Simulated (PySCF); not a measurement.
**Sm⁴⁰⁺, Sm⁴¹⁺: ionisation energy in even-tempered 18s12p7d4f3g**

Wanted: the ionisation energy of samarium, up a ladder of methods.

Program: PySCF 2.14.0. Level of theory: unrestricted determinants in a Gaussian basis, no spin-orbit coupling in the energies. These are calculated values, not measurements, unless marked.

## Step 1: Starting point

```
Element                                   : samarium (Z = 62)
Basis                                     : an even-tempered Gaussian basis (18 s from 7.7 bohr⁻², ratio 2.5; 12 p from 10 bohr⁻², ratio 2.5; 7 d from 10 bohr⁻², ratio 2.5; 4 f from 37 bohr⁻², ratio 2.7; 3 g from 55 bohr⁻², ratio 2.7)
Hamiltonian                               : scalar relativity by spin-free X2C-1e
State 1                                   : Sm⁴⁰⁺: [Ar] 3d4, high-spin 5D determinant
State 2                                   : Sm⁴¹⁺: [Ar] 3d3, high-spin 4F determinant
Methods                                   : UHF, LDA, PBE, PBE0, r2SCAN, MN15, BLYP, MP2
Core shells frozen in the correlated runs : outer shells: [Ne] (for Sm⁴⁰⁺)
```

Outer shells as boxes (Hund's rule):

Sm40+ [Ar] 3d4
```
[Ar] core
3d [↑ ][↑ ][↑ ][↑ ][  ]
```

Sm41+ [Ar] 3d3
```
[Ar] core
3d [↑ ][↑ ][↑ ][  ][  ]
```

One driver process ran all states and methods and kept the integrals in memory. Each run is shown as a PySCF script that sums up its settings (the driver passes frozen orbitals as a list and adds second-order terms of double hybrids); the logs are those of the runs themselves. The driver starts from symmetry-adapted Hartree-Fock orbitals, holds the occupation by maximum overlap and uses a logarithmic radial grid for functionals, so a plain start would take other cycles.

The integrals over 144 functions and the set-up took 0.76 s of CPU time.

## Step 2: Sm⁴⁰⁺: the ladder of methods

#### UHF

File input.py:

```python
from pyscf import gto, scf, dft, mp, cc
mol = gto.M(atom="Sm 0 0 0", charge=40, spin=4, symmetry="D2h",
            basis=gto.etbs([(0, 18, 7.7, 2.5), (1, 12, 10, 2.5), (2, 7, 10, 2.5), (3, 4, 37, 2.7), (4, 3, 55, 2.7)]),
            nucmod="G")
mf = scf.UHF(mol).sfx2c1e()
mf.irrep_nelec = {'Ag': (4, 3), 'B1g': (1, 0), 'B2g': (1, 0), 'B3g': (1, 0), 'B1u': (2, 2), 'B2u': (2, 2), 'B3u': (2, 2)}
mf.kernel()
```

Output:

```text
damping factor = 0
level_shift factor = 0
DIIS = <class 'pyscf.scf.diis.CDIIS'>
diis_start_cycle = 1
diis_space = 10
diis_damp = 0
SCF conv_tol = 1e-09
SCF conv_tol_grad = None
number electrons alpha = 13  beta = 9
cycle= 1 E= -9185.18191335643  delta_E= -0.00867  |g|= 0.0504  |ddm|= 0.0155
cycle= 2 E= -9185.18196540128  delta_E= -5.2e-05  |g|= 0.00561  |ddm|= 0.00177
cycle= 3 E= -9185.18196643383  delta_E= -1.03e-06  |g|= 0.000352  |ddm|= 0.000295
cycle= 4 E= -9185.18196643798  delta_E= -4.14e-09  |g|= 2.36e-06  |ddm|= 2e-05
cycle= 5 E= -9185.18196643798  delta_E=    0  |g|= 1.23e-07  |ddm|= 3.91e-08
converged SCF energy = -9185.18196643798  <S^2> = 6.0002305  2S+1 = 5.0000922
```

CPU time 10 s on a shared host, the integrals not counted.

The occupied shells:

| shell | electrons | mean orbital energy (eV) | spread (eV) | rms radius (bohr) |
| --- | --- | --- | --- | --- |
| 1s α | 1 | -49215.5 | 0 | 0.0259 |
| 1s β | 1 | -49214.9 | 0 | 0.0259 |
| 2s α | 1 | -9911.1 | 0 | 0.104 |
| 2s β | 1 | -9881.1 | 0 | 0.104 |
| 2p α | 3 | -9081.9 | 1.691 | 0.0932 |
| 2p β | 3 | -9052.0 | 7.341 | 0.0932 |
| 3s α | 1 | -3601.0 | 0 | 0.257 |
| 3s β | 1 | -3566.9 | 0 | 0.257 |
| 3p α | 3 | -3336.0 | 3.978 | 0.255 |
| 3p β | 3 | -3293.3 | 9.161 | 0.255 |
| 3d α | 4 | -3024.0 | 9.334 | 0.227 |

⟨S²⟩ = 6.000, ⟨L²⟩ = 6.00.

Spin-orbit constants on these orbitals (cm⁻¹; bare nucleus, screened nucleus, mean field): 3d 120600, 101200, 99990. To first order in LS coupling the lowest level has J = 0 and lies 18.6 eV below the centre of the term.

Spin-orbit coupling is strong in this species (close to jj coupling), so the high-spin LS determinant is a model state, not a physical level.

#### LDA

input.py, as changed from the run before:

```diff
@@ -4,3 +4,3 @@
             nucmod="G")
-mf = scf.UHF(mol).sfx2c1e()
+mf = dft.UKS(mol, xc="LDA,VWN").sfx2c1e()
 mf.irrep_nelec = {'Ag': (4, 3), 'B1g': (1, 0), 'B2g': (1, 0), 'B3g': (1, 0), 'B1u': (2, 2), 'B2u': (2, 2), 'B3u': (2, 2)}
```

Output:

```text
damping factor = 0
level_shift factor = 0
DIIS = <class 'pyscf.scf.diis.CDIIS'>
diis_start_cycle = 1
diis_space = 10
diis_damp = 0
SCF conv_tol = 1e-09
SCF conv_tol_grad = None
number electrons alpha = 13  beta = 9
XC functionals = LDA,VWN
    P. A. M. Dirac.,  Math. Proc. Cambridge Philos. Soc. 26, 376 (1930)
    F. Bloch.,  Z. Phys. 57, 545 (1929)
    S. H. Vosko, L. Wilk, and M. Nusair.,  Can. J. Phys. 58, 1200 (1980)
cycle= 1 E= -9178.16917790249  delta_E= -0.0268  |g|= 0.0787  |ddm|= 0.0514
cycle= 2 E= -9178.16919702147  delta_E= -1.91e-05  |g|= 0.00564  |ddm|= 0.00103
cycle= 3 E= -9178.16919717117  delta_E= -1.5e-07  |g|= 0.000331  |ddm|= 0.000106
cycle= 4 E= -9178.16919717193  delta_E= -7.66e-10  |g|= 6.96e-06  |ddm|= 8.44e-06
converged SCF energy = -9178.16919717193  <S^2> = 6.0000539  2S+1 = 5.0000216
```

CPU time 0.91 s on a shared host, the integrals not counted.

#### PBE

input.py, as changed from the run before:

```diff
@@ -4,3 +4,3 @@
             nucmod="G")
-mf = dft.UKS(mol, xc="LDA,VWN").sfx2c1e()
+mf = dft.UKS(mol, xc="PBE").sfx2c1e()
 mf.irrep_nelec = {'Ag': (4, 3), 'B1g': (1, 0), 'B2g': (1, 0), 'B3g': (1, 0), 'B1u': (2, 2), 'B2u': (2, 2), 'B3u': (2, 2)}
```

Output:

```text
damping factor = 0
level_shift factor = 0
DIIS = <class 'pyscf.scf.diis.CDIIS'>
diis_start_cycle = 1
diis_space = 10
diis_damp = 0
SCF conv_tol = 1e-09
SCF conv_tol_grad = None
number electrons alpha = 13  beta = 9
XC functionals = PBE
    J. P. Perdew, K. Burke, and M. Ernzerhof.,  Phys. Rev. Lett. 77, 3865 (1996)
    J. P. Perdew, K. Burke, and M. Ernzerhof.,  Phys. Rev. Lett. 78, 1396 (1997)
    J. P. Perdew, K. Burke, and M. Ernzerhof.,  Phys. Rev. Lett. 77, 3865 (1996)
    J. P. Perdew, K. Burke, and M. Ernzerhof.,  Phys. Rev. Lett. 78, 1396 (1997)
cycle= 1 E= -9186.2867581574  delta_E= -0.0188  |g|= 0.0409  |ddm|= 0.0404
cycle= 2 E= -9186.28676830947  delta_E= -1.02e-05  |g|= 0.00176  |ddm|= 0.000662
cycle= 3 E= -9186.28676833375  delta_E= -2.43e-08  |g|= 3.08e-05  |ddm|= 3.56e-05
cycle= 4 E= -9186.28676833376  delta_E= -7.28e-12  |g|= 2.4e-06  |ddm|= 5.51e-07
converged SCF energy = -9186.28676833376  <S^2> = 6.0000666  2S+1 = 5.0000266
```

It used 1.3 s of CPU time after the integrals (shared host).

#### PBE0

input.py, as changed from the run before:

```diff
@@ -4,3 +4,3 @@
             nucmod="G")
-mf = dft.UKS(mol, xc="PBE").sfx2c1e()
+mf = dft.UKS(mol, xc="PBE0").sfx2c1e()
 mf.irrep_nelec = {'Ag': (4, 3), 'B1g': (1, 0), 'B2g': (1, 0), 'B3g': (1, 0), 'B1u': (2, 2), 'B2u': (2, 2), 'B3u': (2, 2)}
```

Output:

```text
damping factor = 0
level_shift factor = 0
DIIS = <class 'pyscf.scf.diis.CDIIS'>
diis_start_cycle = 1
diis_space = 10
diis_damp = 0
SCF conv_tol = 1e-09
SCF conv_tol_grad = None
number electrons alpha = 13  beta = 9
XC functionals = PBE0
    C. Adamo and V. Barone.,  J. Chem. Phys. 110, 6158 (1999)
    M. Ernzerhof and G. E. Scuseria.,  J. Chem. Phys. 110, 5029 (1999)
cycle= 1 E= -9186.28957550869  delta_E= -0.013  |g|= 0.0369  |ddm|= 0.0311
cycle= 2 E= -9186.28958366254  delta_E= -8.15e-06  |g|= 0.000947  |ddm|= 0.000655
cycle= 3 E= -9186.28958367814  delta_E= -1.56e-08  |g|= 6.42e-05  |ddm|= 3.65e-05
cycle= 4 E= -9186.28958367817  delta_E= -3.64e-11  |g|= 3.34e-06  |ddm|= 1.82e-06
converged SCF energy = -9186.28958367817  <S^2> = 6.0000958  2S+1 = 5.0000383
```

CPU time 2.5 s on a shared host, the integrals not counted.

#### r2SCAN

input.py, as changed from the run before:

```diff
@@ -4,3 +4,3 @@
             nucmod="G")
-mf = dft.UKS(mol, xc="PBE0").sfx2c1e()
+mf = dft.UKS(mol, xc="R2SCAN").sfx2c1e()
 mf.irrep_nelec = {'Ag': (4, 3), 'B1g': (1, 0), 'B2g': (1, 0), 'B3g': (1, 0), 'B1u': (2, 2), 'B2u': (2, 2), 'B3u': (2, 2)}
```

Output:

```text
damping factor = 0
level_shift factor = 0
DIIS = <class 'pyscf.scf.diis.CDIIS'>
diis_start_cycle = 1
diis_space = 10
diis_damp = 0
SCF conv_tol = 1e-09
SCF conv_tol_grad = None
number electrons alpha = 13  beta = 9
XC functionals = R2SCAN
    J. W. Furness, A. D. Kaplan, J. Ning, J. P. Perdew, and J. Sun.,  J. Phys. Chem. Lett. 11, 8208-8215 (2020)
    J. W. Furness, A. D. Kaplan, J. Ning, J. P. Perdew, and J. Sun.,  J. Phys. Chem. Lett. 11, 9248-9248 (2020)
    J. W. Furness, A. D. Kaplan, J. Ning, J. P. Perdew, and J. Sun.,  J. Phys. Chem. Lett. 11, 8208-8215 (2020)
    J. W. Furness, A. D. Kaplan, J. Ning, J. P. Perdew, and J. Sun.,  J. Phys. Chem. Lett. 11, 9248-9248 (2020)
cycle= 1 E= -9186.71075057033  delta_E= -0.0128  |g|= 0.039  |ddm|= 0.029
cycle= 2 E= -9186.7107582654  delta_E= -7.7e-06  |g|= 0.00117  |ddm|= 0.000587
cycle= 3 E= -9186.71075827703  delta_E= -1.16e-08  |g|= 4.71e-05  |ddm|= 2.8e-05
cycle= 4 E= -9186.71075827705  delta_E= -1.64e-11  |g|= 1.37e-06  |ddm|= 8.66e-07
converged SCF energy = -9186.71075827705  <S^2> = 6.0001277  2S+1 = 5.0000511
```

CPU time 2.8 s on a shared host, the integrals not counted.

#### MN15

input.py, as changed from the run before:

```diff
@@ -4,3 +4,3 @@
             nucmod="G")
-mf = dft.UKS(mol, xc="R2SCAN").sfx2c1e()
+mf = dft.UKS(mol, xc="MN15").sfx2c1e()
 mf.irrep_nelec = {'Ag': (4, 3), 'B1g': (1, 0), 'B2g': (1, 0), 'B3g': (1, 0), 'B1u': (2, 2), 'B2u': (2, 2), 'B3u': (2, 2)}
```

Output:

```text
damping factor = 0
level_shift factor = 0
DIIS = <class 'pyscf.scf.diis.CDIIS'>
diis_start_cycle = 1
diis_space = 10
diis_damp = 0
SCF conv_tol = 1e-09
SCF conv_tol_grad = None
number electrons alpha = 13  beta = 9
XC functionals = MN15
    H. S. Yu, X. He, S. L. Li, and D. G. Truhlar.,  Chem. Sci. 7, 5032-5051 (2016)
    H. S. Yu, X. He, S. L. Li, and D. G. Truhlar.,  Chem. Sci. 7, 5032-5051 (2016)
cycle= 1 E= -9194.4945917197  delta_E= -0.368  |g|= 2.68  |ddm|= 0.155
cycle= 2 E= -9194.49548810375  delta_E= -0.000896  |g|= 0.169  |ddm|= 0.00706
cycle= 3 E= -9194.49550078307  delta_E= -1.27e-05  |g|= 0.00659  |ddm|= 0.00101
cycle= 4 E= -9194.49550093778  delta_E= -1.55e-07  |g|= 0.000501  |ddm|= 0.000124
cycle= 5 E= -9194.49550093909  delta_E= -1.31e-09  |g|= 1.37e-05  |ddm|= 1.04e-05
cycle= 6 E= -9194.49550093908  delta_E= 5.46e-12  |g|= 4.07e-07  |ddm|= 2.27e-07
converged SCF energy = -9194.49550093908  <S^2> = 6.0001217  2S+1 = 5.0000487
```

It used 5.6 s of CPU time after the integrals (shared host).

#### BLYP

input.py, as changed from the run before:

```diff
@@ -4,3 +4,3 @@
             nucmod="G")
-mf = dft.UKS(mol, xc="MN15").sfx2c1e()
+mf = dft.UKS(mol, xc="BLYP").sfx2c1e()
 mf.irrep_nelec = {'Ag': (4, 3), 'B1g': (1, 0), 'B2g': (1, 0), 'B3g': (1, 0), 'B1u': (2, 2), 'B2u': (2, 2), 'B3u': (2, 2)}
```

Output:

```text
damping factor = 0
level_shift factor = 0
DIIS = <class 'pyscf.scf.diis.CDIIS'>
diis_start_cycle = 1
diis_space = 10
diis_damp = 0
SCF conv_tol = 1e-09
SCF conv_tol_grad = None
number electrons alpha = 13  beta = 9
XC functionals = BLYP
    A. D. Becke.,  Phys. Rev. A 38, 3098 (1988)
    C. Lee, W. Yang, and R. G. Parr.,  Phys. Rev. B 37, 785 (1988)
    B. Miehlich, A. Savin, H. Stoll, and H. Preuss.,  Chem. Phys. Lett. 157, 200 (1989)
cycle= 1 E= -9187.22222072925  delta_E= -0.0202  |g|= 0.0413  |ddm|= 0.0416
cycle= 2 E= -9187.22223163637  delta_E= -1.09e-05  |g|= 0.00245  |ddm|= 0.000761
cycle= 3 E= -9187.22223168145  delta_E= -4.51e-08  |g|= 0.000181  |ddm|= 6e-05
cycle= 4 E= -9187.22223168165  delta_E= -1.98e-10  |g|= 5.85e-06  |ddm|= 4.27e-06
converged SCF energy = -9187.22223168165  <S^2> = 6.0000614  2S+1 = 5.0000246
```

It used 1.3 s of CPU time after the integrals (shared host).

#### MP2 (outer shells)

input.py, as changed from the run before:

```diff
@@ -4,4 +4,5 @@
             nucmod="G")
-mf = dft.UKS(mol, xc="BLYP").sfx2c1e()
+mf = scf.UHF(mol).sfx2c1e()
 mf.irrep_nelec = {'Ag': (4, 3), 'B1g': (1, 0), 'B2g': (1, 0), 'B3g': (1, 0), 'B1u': (2, 2), 'B2u': (2, 2), 'B3u': (2, 2)}
 mf.kernel()
+mp.UMP2(mf, frozen=5).kernel()
```

The driver printed no log here.

It used 1.3 s of CPU time after the integrals (shared host).

With 12 electrons correlated, the MP2 correlation energy is -0.48574 hartree (-0.16301 same spin, -0.32273 opposite spin); the SCS form gives -0.44161. Largest pairs of shells: 3p-3d -0.1908, 3p-3p -0.1628, 3s-3p -0.0485, 3d-3d -0.0439, 3s-3d -0.0321.

Radial density 4πr²ρ of Sm⁴⁰⁺ at UHF, without picture-change correction:

| r (bohr) | density | spin density |
| --- | --- | --- |
| 0.000542 | 2.22 | 0.000 |
| 0.000911 | 4.84 | 0.000 |
| 0.00153 | 10.3 | 0.000 |
| 0.00258 | 20.8 | -0.001 |
| 0.00433 | 38.8 | -0.001 |
| 0.00729 | 63.2 | -0.002 |
| 0.0123 | 82.1 | -0.002 |
| 0.0206 | 78.7 | 0.014 |
| 0.0347 | 73.3 | 0.209 |
| 0.0584 | 101 | 1.868 |
| 0.0982 | 79.5 | 9.523 |
| 0.165 | 58.2 | 20.473 |
| 0.278 | 43.4 | 10.782 |
| 0.467 | 2.42 | 0.528 |
| 0.786 | 0.00436 | 0.001 |

(Part 1 of 2 ends here.)
